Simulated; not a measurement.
# C₃H₆BN: single points with varied inputs

Aim: run C₃H₆BN under a spread of inputs, and see what each costs and gives.

The runs use an electronic-structure code, Gaussian basis; the settings change from run to run.

**1. The molecule**

An earlier PBE0-D4 in a triple-zeta def2 set relaxation fixed the geometry.

SMILES `BCN=C=C`, 11 atoms, charge 0, spin multiplicity 1.

Atoms are counted from 1 here; the program's logs count them from 0.

Bond lengths: B1–C2 1.553 Å, B1–H6 1.196 Å, B1–H7 1.194 Å, C2–N3 1.448 Å, C2–H8 1.102 Å, C2–H9 1.102 Å, N3–C4 1.211 Å, C4–C5 1.309 Å, C5–H10 1.082 Å, C5–H11 1.082 Å. Angles: C2–B1–H6 117.4°, C2–B1–H7 122.3°, H6–B1–H7 120.3°, B1–C2–N3 116.1°, B1–C2–H8 109.4°, B1–C2–H9 104.8°, N3–C2–H8 112.5°, N3–C2–H9 108.3°, H8–C2–H9 104.7°, C2–N3–C4 124.6°, N3–C4–C5 176.3°, C4–C5–H10 120.4°, C4–C5–H11 120.3°, H10–C5–H11 119.3°.

Geometry (Å):

```xyz
11
charge 0, multiplicity 1
B    -1.57889    0.69220    1.22847
C    -0.29843   -0.17065    1.05850
N     0.75079    0.40034    0.24083
C     1.07057   -0.01101   -0.85204
C     1.47435   -0.39320   -2.03658
H    -2.46991    0.23298    1.88149
H    -1.68389    1.77963    0.74781
H    -0.58106   -1.18489    0.73417
H     0.09136   -0.30168    2.08075
H     1.01130    0.00819   -2.92794
H     2.27931   -1.10900   -2.13484
```

**2. PBE/def2-mTZVP**

This run has charge +1, multiplicity 2, D3(BJ) with three-body dispersion.

Contents of in.yaml:

```yaml
crystal:
  periodic: [false, false, false]
  atoms:
    - {symbol: B, position_ang: [-1.578889, 0.692198, 1.228469]}
    - {symbol: C, position_ang: [-0.298433, -0.170646, 1.058497]}
    - {symbol: N, position_ang: [0.750792, 0.400340, 0.240825]}
    - {symbol: C, position_ang: [1.070572, -0.011013, -0.852044]}
    - {symbol: C, position_ang: [1.474347, -0.393202, -2.036581]}
    - {symbol: H, position_ang: [-2.469911, 0.232977, 1.881487]}
    - {symbol: H, position_ang: [-1.683886, 1.779627, 0.747811]}
    - {symbol: H, position_ang: [-0.581059, -1.184890, 0.734167]}
    - {symbol: H, position_ang: [0.091359, -0.301681, 2.080748]}
    - {symbol: H, position_ang: [1.011299, 0.008190, -2.927940]}
    - {symbol: H, position_ang: [2.279310, -1.109002, -2.134840]}
basis:
  gaussian: {orbitals: def2-mTZVP}
total_charge: 1
magnetization: {spin_polarized: true, initial_magnetization: 1}
hamiltonian: {xc: {name: PBE}, dispersion: d3bjatm}
output: {forces: true}
```

Command:

```console
dft run in.yaml --threads 2 --pin off --events-out ev --progress --plain --max-ram 4352MiB
```

Log, shortened:

```text
Functional definition: PBE
  name "PBE"
  cite "Perdew, Burke & Ernzerhof, Phys. Rev. Lett. 77, 3865 (1996) doi:10.1103/PhysRevLett.77.3865"
  parent pbe
[...]
1128 factors; their error is unknown
[...]
mean field -5358.34504106 eV, -196.9155482422 hartree, gradient 3.1e-5 eV, S^2 0.758066; 2 other end points of the search recorded, 0 dependent functions left out
[...]
reference -5358.34508761 eV, -196.9155499529 hartree; 18, 17 occupied and 95, 96 virtual orbitals, 1128 factors
Total energy: -5358.53943189 eV, -196.9226919736 hartree
Atom 0 at    -1.578889     0.692198     1.228469 Å, force    -0.406291     0.389203     0.043172 eV/Å
Atom 1 at    -0.298433    -0.170646     1.058497 Å, force    -0.624053     0.527903     1.657169 eV/Å
Atom 2 at     0.750792     0.400340     0.240825 Å, force    -0.091017    -2.038728    -2.322223 eV/Å
Atom 3 at     1.070572    -0.011013    -0.852044 Å, force    -0.165078     2.026927     3.096913 eV/Å
Atom 4 at     1.474347    -0.393202    -2.036581 Å, force     0.688513    -0.472982    -1.810221 eV/Å
Atom 5 at    -2.469911     0.232977     1.881487 Å, force     0.045504    -0.119524    -0.027952 eV/Å
Atom 6 at    -1.683886     1.779627     0.747811 Å, force     0.015213     0.033439    -0.014028 eV/Å
Atom 7 at    -0.581059    -1.184890     0.734167 Å, force     0.258369    -0.115901    -0.244807 eV/Å
Atom 8 at     0.091359    -0.301681     2.080748 Å, force     0.120526    -0.017431     0.168167 eV/Å
Atom 9 at     1.011299     0.008190    -2.927940 Å, force    -0.169337     0.109586    -0.429768 eV/Å
Atom 10 at     2.279310    -1.109002    -2.134840 Å, force     0.327649    -0.322493    -0.116420 eV/Å
Dipole moment:     0.294949    -0.359589    -0.494210 e Å
```

It took 3.2 s on 2 threads of Arm Neoverse V2, shared host.

Largest force 3.705 eV/Å, ⟨S²⟩ 0.758.

**3. PBEsol/x2c-TZVPPall**

Options: density fitting with cc-pVTZ-jkfit.

in.yaml: that of step 2 with these lines changed.

```diff
@@ -15,6 +15,4 @@
 basis:
-  gaussian: {orbitals: def2-mTZVP}
-total_charge: 1
-magnetization: {spin_polarized: true, initial_magnetization: 1}
-hamiltonian: {xc: {name: PBE}, dispersion: d3bjatm}
+  gaussian: {orbitals: x2c-TZVPPall, fitting: {mean_field: cc-pVTZ-jkfit}}
+hamiltonian: {xc: {name: PBEsol}}
 output: {forces: true}
```

Same command.

Log, shortened:

```text
Functional definition: PBEsol
  name "PBEsol"
  cite "Perdew et al., Phys. Rev. Lett. 100, 136406 (2008) doi:10.1103/PhysRevLett.100.136406"
  cite "Perdew, Burke & Ernzerhof, Phys. Rev. Lett. 77, 3865 (1996) doi:10.1103/PhysRevLett.77.3865"
  parent pbesol
[...]
575 factors; integrals over basis functions are off by at most 7.0e-1 eV
[...]
mean field -5346.43994038 eV, -196.4780438617 hartree, gradient 1.9e-5 eV, S^2 0.000000; 0 other end points of the search recorded, 0 dependent functions left out
[...]
reference -5346.43998660 eV, -196.4780455605 hartree; 18, 18 occupied and 221, 221 virtual orbitals, 575 factors
Total energy: -5346.43998660 eV, -196.4780455605 hartree
Relativity: scalar
Atom 0 at    -1.578889     0.692198     1.228469 Å, force     0.212600    -0.171024     0.006644 eV/Å
Atom 1 at    -0.298433    -0.170646     1.058497 Å, force    -0.087259     0.470060    -0.196534 eV/Å
Atom 2 at     0.750792     0.400340     0.240825 Å, force    -0.194448     0.214832     0.675471 eV/Å
Atom 3 at     1.070572    -0.011013    -0.852044 Å, force     0.108376    -0.129611    -0.356046 eV/Å
Atom 4 at     1.474347    -0.393202    -2.036581 Å, force     0.027608    -0.008043    -0.061733 eV/Å
Atom 5 at    -2.469911     0.232977     1.881487 Å, force    -0.165606    -0.099296     0.126110 eV/Å
Atom 6 at    -1.683886     1.779627     0.747811 Å, force    -0.008651     0.209243    -0.099307 eV/Å
Atom 7 at    -0.581059    -1.184890     0.734167 Å, force    -0.089852    -0.318675    -0.067921 eV/Å
Atom 8 at     0.091359    -0.301681     2.080748 Å, force     0.072258    -0.056566     0.328470 eV/Å
Atom 9 at     1.011299     0.008190    -2.927940 Å, force    -0.132443     0.113744    -0.299022 eV/Å
Atom 10 at     2.279310    -1.109002    -2.134840 Å, force     0.257417    -0.224664    -0.056133 eV/Å
Dipole moment:    -0.123696    -0.244401     0.077616 e Å
```

Wall time 2.8 s (2 threads of Arm Neoverse V2, shared host).

Largest force 0.735 eV/Å, dipole 1.37 D.

**4. RPBE/6-31++G****

Set apart from the defaults: atoms shaken by 0.03 Å, D3(BJ) with three-body dispersion.

Contents of in.yaml:

```yaml
crystal:
  periodic: [false, false, false]
  atoms:
    - {symbol: B, position_ang: [-1.598468, 0.678286, 1.249127]}
    - {symbol: C, position_ang: [-0.317089, -0.176082, 1.001037]}
    - {symbol: N, position_ang: [0.753332, 0.402649, 0.241448]}
    - {symbol: C, position_ang: [1.066357, 0.003291, -0.913302]}
    - {symbol: C, position_ang: [1.496104, -0.356631, -2.001034]}
    - {symbol: H, position_ang: [-2.475885, 0.212068, 1.898402]}
    - {symbol: H, position_ang: [-1.696759, 1.823422, 0.734722]}
    - {symbol: H, position_ang: [-0.590636, -1.180097, 0.719251]}
    - {symbol: H, position_ang: [0.010814, -0.289714, 2.078787]}
    - {symbol: H, position_ang: [1.036328, 0.037067, -2.866150]}
    - {symbol: H, position_ang: [2.292948, -1.097586, -2.127458]}
basis:
  gaussian: {orbitals: "6-31++G**"}
hamiltonian: {xc: {name: RPBE}, dispersion: d3bjatm}
output: {forces: true}
```

Launched as before.

Log, shortened:

```text
Functional definition: RPBE
  name "RPBE"
  cite "Hammer, Hansen & Nørskov, Phys. Rev. B 59, 7413 (1999) doi:10.1103/PhysRevB.59.7413"
  cite "Perdew, Burke & Ernzerhof, Phys. Rev. Lett. 77, 3865 (1996) doi:10.1103/PhysRevLett.77.3865"
[...]
1319 factors; their error is unknown
[...]
mean field -5373.16348750 eV, -197.4601161047 hartree, gradient 5.4e-5 eV, S^2 0.000000; 0 other end points of the search recorded, 0 dependent functions left out
[...]
reference -5373.16357956 eV, -197.4601194879 hartree; 18, 18 occupied and 113, 113 virtual orbitals, 1319 factors
Total energy: -5374.14981073 eV, -197.4963628147 hartree
Atom 0 at    -1.598468     0.678286     1.249127 Å, force     0.148682     1.260846    -1.125375 eV/Å
Atom 1 at    -0.317089    -0.176082     1.001037 Å, force    -0.201314     0.462298     1.334863 eV/Å
Atom 2 at     0.753332     0.402649     0.241448 Å, force     0.775512     0.068125    -1.762987 eV/Å
Atom 3 at     1.066357     0.003291    -0.913302 Å, force    -2.890352     2.432205     8.986348 eV/Å
Atom 4 at     1.496104    -0.356631    -2.001034 Å, force     3.015307    -2.664240    -6.113148 eV/Å
Atom 5 at    -2.475885     0.212068     1.898402 Å, force    -0.279057    -0.149077     0.277494 eV/Å
Atom 6 at    -1.696759     1.823422     0.734722 Å, force     0.024999    -0.914420     0.597145 eV/Å
Atom 7 at    -0.590636    -1.180097     0.719251 Å, force    -0.228576    -1.031343    -0.378650 eV/Å
Atom 8 at     0.010814    -0.289714     2.078787 Å, force     0.080534     0.033061    -0.371799 eV/Å
Atom 9 at     1.036328     0.037067    -2.866150 Å, force    -0.413130     0.447559    -1.456053 eV/Å
Atom 10 at     2.292948    -1.097586    -2.127458 Å, force    -0.032604     0.054985     0.012161 eV/Å
Dipole moment:    -0.104926    -0.313994    -0.030709 e Å
```

Run time: 2.2 s. Hardware: 2 threads of Arm Neoverse V2, shared host.

Largest force 9.748 eV/Å, dipole 1.60 D.

**5. B3LYP/def2-SVPD**

Options: atoms shaken by 0.03 Å, a grid of angular degree 23.

Contents of in.yaml:

```yaml
crystal:
  periodic: [false, false, false]
  atoms:
    - {symbol: B, position_ang: [-1.591946, 0.624072, 1.246804]}
    - {symbol: C, position_ang: [-0.294746, -0.159074, 1.035308]}
    - {symbol: N, position_ang: [0.739142, 0.356446, 0.202177]}
    - {symbol: C, position_ang: [1.087686, -0.031057, -0.852267]}
    - {symbol: C, position_ang: [1.445584, -0.401601, -1.997172]}
    - {symbol: H, position_ang: [-2.420479, 0.178608, 1.835078]}
    - {symbol: H, position_ang: [-1.682223, 1.753224, 0.747586]}
    - {symbol: H, position_ang: [-0.574671, -1.197030, 0.681339]}
    - {symbol: H, position_ang: [0.082840, -0.311639, 2.043928]}
    - {symbol: H, position_ang: [1.020763, -0.033251, -2.926329]}
    - {symbol: H, position_ang: [2.232674, -1.047287, -2.143207]}
basis:
  gaussian: {orbitals: def2-SVPD, final_grid: {core_spheres: 8, valence_spheres: 7, degree: 23}}
hamiltonian: {xc: {name: B3LYP}}
output: {forces: true}
```

The command is unchanged.

Log, shortened:

```text
Functional definition: B3LYP
  name "B3LYP"
  cite "Stephens, Devlin, Chabalowski & Frisch, J. Phys. Chem. 98, 11623 (1994) doi:10.1021/j100096a001"
  cite "Becke, Phys. Rev. A 38, 3098 (1988) doi:10.1103/PhysRevA.38.3098"
  cite "Lee, Yang & Parr, Phys. Rev. B 37, 785 (1988) doi:10.1103/PhysRevB.37.785"
  cite "Vosko, Wilk & Nusair, Can. J. Phys. 58, 1200 (1980) doi:10.1139/p80-159"
[...]
1225 factors; their error is unknown
[...]
mean field -5368.85134101 eV, -197.3016476440 hartree, gradient 9.9e-6 eV, S^2 0.000000; 0 other end points of the search recorded, 0 dependent functions left out
[...]
reference -5368.85160419 eV, -197.3016573157 hartree; 18, 18 occupied and 130, 130 virtual orbitals, 1225 factors
Total energy: -5368.85160419 eV, -197.3016573157 hartree
Atom 0 at    -1.591946     0.624072     1.246804 Å, force     1.591650     2.482718    -2.028649 eV/Å
Atom 1 at    -0.294746    -0.159074     1.035308 Å, force    -0.248612    -1.607054    -0.451474 eV/Å
Atom 2 at     0.739142     0.356446     0.202177 Å, force    -0.792264     1.974338     3.503620 eV/Å
Atom 3 at     1.087686    -0.031057    -0.852267 Å, force    -0.443532     0.163284     0.399814 eV/Å
Atom 4 at     1.445584    -0.401601    -1.997172 Å, force    -0.028598    -0.052139    -4.184201 eV/Å
Atom 5 at    -2.420479     0.178608     1.835078 Å, force    -1.996389    -1.103429     1.492542 eV/Å
Atom 6 at    -1.682223     1.753224     0.747586 Å, force    -0.136563    -0.637066     0.379947 eV/Å
Atom 7 at    -0.574671    -1.197030     0.681339 Å, force     0.018235     0.408540     0.365747 eV/Å
Atom 8 at     0.082840    -0.311639     2.043928 Å, force     0.347780    -0.157449     0.654183 eV/Å
Atom 9 at     1.020763    -0.033251    -2.926329 Å, force    -0.330484     0.284988     0.030454 eV/Å
Atom 10 at     2.232674    -1.047287    -2.143207 Å, force     2.018776    -1.756732    -0.161982 eV/Å
Dipole moment:    -0.129676    -0.241731     0.094334 e Å
```

Run time: 2.1 s. Hardware: 2 threads of Arm Neoverse V2, shared host.

Largest force 4.185 eV/Å, dipole 1.39 D.

**6. wB97X-V/6-31G***

Options: charge +1, multiplicity 2, atoms shaken by 0.08 Å, a grid of angular degree 47.

Contents of in.yaml:

```yaml
crystal:
  periodic: [false, false, false]
  atoms:
    - {symbol: B, position_ang: [-1.374600, 0.682308, 1.060076]}
    - {symbol: C, position_ang: [-0.285468, -0.119782, 1.082924]}
    - {symbol: N, position_ang: [0.701429, 0.431841, 0.194214]}
    - {symbol: C, position_ang: [1.145951, 0.037504, -0.900044]}
    - {symbol: C, position_ang: [1.475134, -0.411499, -2.040863]}
    - {symbol: H, position_ang: [-2.424043, 0.183283, 1.816261]}
    - {symbol: H, position_ang: [-1.646582, 1.695114, 0.817296]}
    - {symbol: H, position_ang: [-0.569220, -1.322601, 0.786606]}
    - {symbol: H, position_ang: [0.103595, -0.249733, 2.180958]}
    - {symbol: H, position_ang: [0.948753, -0.015934, -2.934842]}
    - {symbol: H, position_ang: [2.300922, -1.098922, -2.026185]}
basis:
  gaussian: {orbitals: "6-31G*", final_grid: {core_spheres: 20, valence_spheres: 16, degree: 47}}
total_charge: 1
magnetization: {spin_polarized: true, initial_magnetization: 1}
hamiltonian: {xc: {name: wB97X-V}}
```

Same command.

Log, shortened:

```text
Functional definition: wB97X-V
  name "wB97X-V"
  cite "Mardirossian & Head-Gordon, Phys. Chem. Chem. Phys. 16, 9904 (2014) doi:10.1039/C3CP54374A"
  cite "Becke, J. Chem. Phys. 107, 8554 (1997) doi:10.1063/1.475007"
  cite "Vydrov & Van Voorhis, J. Chem. Phys. 133, 244103 (2010) doi:10.1063/1.3521275"
[...]
      + integral(e_c_pw_opposite_spin*poly(b97_u_opposite, cos0, cos1)) + vv10(b, c)
900 factors; integrals over basis functions are off by at most 1.1e-3 eV
235 factors; integrals over basis functions are off by at most 4.9e-6 eV
[...]
mean field -5360.01086646 eV, -196.9767661964 hartree, gradient 6.7e-5 eV, S^2 0.781188; 2 other end points of the search recorded, 0 dependent functions left out
reference -5360.01086521 eV, -196.9767661508 hartree; 18, 17 occupied and 69, 70 virtual orbitals, 900 factors
Total energy: -5360.01086521 eV, -196.9767661508 hartree
```

Wall time 9 s (2 threads of Arm Neoverse V2, shared host).

⟨S²⟩ 0.781.

[end of part 1 of 2]
